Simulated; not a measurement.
# TiRe: convergence with smearing width

The system is TiRe.

```
Re Ti
1.0
     3.11800    0.00000    0.00000
     0.00000    3.11800    0.00000
     0.00000    0.00000    3.11800
Re Ti
1 1
Direct
  0.00000 0.00000 0.00000
  0.50000 0.50000 0.50000
```

| Property | Result |
| --- | --- |
| Program | unnamed code |
| Task | convergence study |
| Functional | PBEsol |
| Potentials or basis | built-in PAW |
| Cutoff | 420 eV (not typed: the program's choice for these potentials) |
| k mesh | 7 × 7 × 7 |
| Occupations | fermi-dirac, width 0.3 eV |
| Spin | spin-orbit coupling, no magnetisation |

These are the settings of the first run; the series varies smearing width, with any setting tied to it.

Hardware: 2 threads of Arm Neoverse V2, with other jobs on the host.

| smearing width | energy less the tightest run, at zero smearing (meV/atom) | pressure (GPa) | SCF cycles | CPU time (s) | peak memory (GiB) |
| --- | --- | --- | --- | --- | --- |
| 0.3 eV | -13.81 | -5.60 | 9 | 4.4 | 0.43 |
| 0.2 eV | -8.88 | -6.46 | 9 | 4.3 | 0.43 |
| 0.15 eV | -5.87 | -6.74 | 9 | 4.1 | 0.43 |
| 0.1 eV | -2.83 | -6.91 | 9 | 4.1 | 0.43 |
| 0.05 eV | -0.98 | -7.05 | 8 | 4.1 | 0.43 |
| 0.025 eV | -0.63 | -7.20 | 9 | 4.3 | 0.43 |
| 0.01 eV | -0.17 | -7.25 | 9 | 4.2 | 0.43 |
| 0.005 eV | 0.00 | -7.25 | 9 | 4.3 | 0.43 |

Against the tightest run, the energy stays within 1 meV/atom from 0.05 eV on; the pressure stays within 0.1 GPa from 0.025 eV on. Narrower smearing needs a denser k mesh, so at a fixed mesh the narrowest width isn't the most accurate. The tightest run that finished is the yardstick and may itself not be fully converged.

Caveat, for the tightest run too: the PAW data sets come from PBE, with cores solved anew for the run's functional, which leaves a small shift of forces and pressure.
